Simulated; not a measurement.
# ScGe+ (quintet): relaxing a cheap start

Aim: relax a generated start of ScGe+ (quintet) and see which bonds hold.

Program: an electronic-structure code, Gaussian basis. Level of theory: UKS PBE0/def2-TZVP. These are calculated values, not measurements.

## 1. The starting structure

2 atoms, charge 1, spin multiplicity 5.

Atoms are counted from 1 here; the program's logs count them from 0.

Bond lengths: Sc1–Ge2 2.650 Å.

Geometry (Å):

```
Sc    0.00000    0.00000    0.00000
Ge    0.00000    0.00000    2.65000
```

The start is set by covalent radii. Sticks and bond lists go by distance. No spin-orbit coupling is included. 

## 2. The run

in.yaml reads:

```yaml
crystal:
  periodic: [false, false, false]
  atoms:
    - {symbol: Sc, position_ang: [0.000000, 0.000000, 0.000000]}
    - {symbol: Ge, position_ang: [0.000000, 0.000000, 2.650000]}
basis:
  gaussian: {orbitals: def2-TZVP}
total_charge: 1
magnetization: {spin_polarized: true, initial_magnetization: 4}
hamiltonian: {xc: pbe0}
relax: {f_tol: 0.004, max_steps: 80}
```

Launch:

```
> dft run in.yaml --threads 1 --pin off --events-out ev --progress --plain --max-ram 2176MiB
```

The program printed:

```text
Functional definition: PBE0
  name "PBE0"
  cite "Adamo & Barone, J. Chem. Phys. 110, 6158 (1999) doi:10.1063/1.478522"
  cite "Perdew, Burke & Ernzerhof, Phys. Rev. Lett. 77, 3865 (1996) doi:10.1103/PhysRevLett.77.3865"
  parent pbe
  parameter a = 0.25
  parameter kappa = 0.804
  parameter beta = 0.06672455060314922
  exchange = (1 - a)*pbe_x(kappa = kappa, mu = beta*pi^2/3) + a*exact_x
  correlation = pbe_c(beta = beta)
808 factors; integrals over basis functions are off by at most 2.5e-4 eV
mean field evaluation 1: about -77194.9833 eV, gradient 1.6e1 eV
mean field evaluation 2: about -77195.5223 eV, gradient 1.4e1 eV
mean field evaluation 4: about -77196.3539 eV, gradient 2.5e0 eV
mean field evaluation 8: about -77196.3933 eV, gradient 1.3e-1 eV
mean field evaluation 16: about -77196.3937 eV, gradient 1.7e-3 eV
mean field evaluation 32: about -77196.4753 eV, gradient 1.6e-5 eV
mean field -77196.47532389 eV, -2836.9181425027 hartree, gradient 3.6e-6 eV, S^2 6.001626; 4 other end points of the search recorded, 0 dependent functions left out
the calculation of the forces begins
reference -77196.47535674 eV, -2836.9181437098 hartree; 28, 24 occupied and 65, 69 virtual orbitals, 808 factors
relax step   1: F+E_penalty+E_count = -77196.47532389 eV  Δ(F+E_penalty+E_count) = +0.000e0 eV  max|allowed force component| = 5.348e-1 eV/Å  Δτ_max = 0.0000 Å  (156 SCF iters, accepted)
these checks for a lower state are left out or cut short: starts, cluster_reference, orbital_swaps, neighbouring_geometries, increment
808 factors; integrals over basis functions are off by at most 3.2e-4 eV
mean field evaluation 64: about -77196.5009 eV, gradient 4.4e-5 eV
mean field -77196.50087412 eV, -2836.9190814563 hartree, gradient 5.6e-7 eV, S^2 6.001643; 0 other end points of the search recorded, 0 dependent functions left out
the calculation of the forces begins
reference -77196.50090703 eV, -2836.9190826659 hartree; 28, 24 occupied and 65, 69 virtual orbitals, 808 factors
relax step   2: F+E_penalty+E_count = -77196.50087412 eV  Δ(F+E_penalty+E_count) = -2.555e-2 eV  max|allowed force component| = 9.711e-2 eV/Å  Δτ_max = 0.0391 Å  (120 SCF iters, accepted)
these checks for a lower state are left out or cut short: starts, cluster_reference, orbital_swaps, neighbouring_geometries, increment
808 factors; integrals over basis functions are off by at most 3.4e-4 eV
mean field -77196.50157656 eV, -2836.9191072704 hartree, gradient 3.4e-6 eV, S^2 6.001645; 0 other end points of the search recorded, 0 dependent functions left out
the calculation of the forces begins
reference -77196.50160949 eV, -2836.9191084807 hartree; 28, 24 occupied and 65, 69 virtual orbitals, 808 factors
relax step   3: F+E_penalty+E_count = -77196.50157656 eV  Δ(F+E_penalty+E_count) = -7.024e-4 eV  max|allowed force component| = 1.469e-2 eV/Å  Δτ_max = 0.0062 Å  (69 SCF iters, accepted)
these checks for a lower state are left out or cut short: starts, cluster_reference, orbital_swaps, neighbouring_geometries, increment
808 factors; integrals over basis functions are off by at most 3.4e-4 eV
mean field evaluation 96: about -77196.5016 eV, gradient 2.5e-5 eV
mean field -77196.50159249 eV, -2836.9191078558 hartree, gradient 5.1e-6 eV, S^2 6.001646; 0 other end points of the search recorded, 0 dependent functions left out
the calculation of the forces begins
reference -77196.50162543 eV, -2836.9191090662 hartree; 28, 24 occupied and 65, 69 virtual orbitals, 808 factors
relax step   4: F+E_penalty+E_count = -77196.50159249 eV  Δ(F+E_penalty+E_count) = -1.593e-5 eV  max|allowed force component| = 5.613e-4 eV/Å  Δτ_max = 0.0010 Å  (64 SCF iters, accepted)
808 factors; integrals over basis functions are off by at most 3.4e-4 eV
mean field evaluation 128: about -77196.4743 eV, gradient 1.1e-1 eV
mean field -77196.50159249 eV, -2836.9191078558 hartree, gradient 5.1e-6 eV, S^2 6.001646; 6 other end points of the search recorded, 0 dependent functions left out
the calculation of the forces begins
reference -77196.50162543 eV, -2836.9191090662 hartree; 28, 24 occupied and 65, 69 virtual orbitals, 808 factors
Total energy: -77196.50162543 eV, -2836.9191090662 hartree
Atom 0 at    -0.000000    -0.000000     0.046410 Å, force    -0.000000     0.000000     0.000561 eV/Å
Atom 1 at     0.000000     0.000000     2.603590 Å, force    -0.000000    -0.000000    -0.000561 eV/Å
Dipole moment:    -0.000000    -0.000000    -1.495300 e Å
```

It took 1.8 min on 1 thread of Arm Neoverse N1, shared host; peak memory 0.27 GiB.

Along the way:

```
step  energy from step 1 (eV)  largest force component (eV/Å)
   1                   0.0000                          0.5348
   2                  -0.0256                          0.0971
   3                  -0.0263                          0.0147
   4                  -0.0263                          0.0006
```

The bond:

```
   bond  before (Å)  after (Å)  change (Å)
Sc1–Ge2       2.650      2.557      -0.093
```

Mulliken charges at the end point, from the report:

```
atom  value (e)
 Sc1       0.82
 Ge2       0.18
```

At the end: Bond lengths: Sc1–Ge2 2.557 Å.

## 3. Results

| quantity | value |
| --- | --- |
| steps | 4 |
| energy gained | 0.026 eV |
| shift from the start (rms) | 0.046 Å |
| total energy | -77196.5016 eV |
| ⟨S²⟩ | 6.002 |

What this shows: The bonds of the start are those of the end. Sc1–Ge2 went from 2.650 to 2.557 Å. 
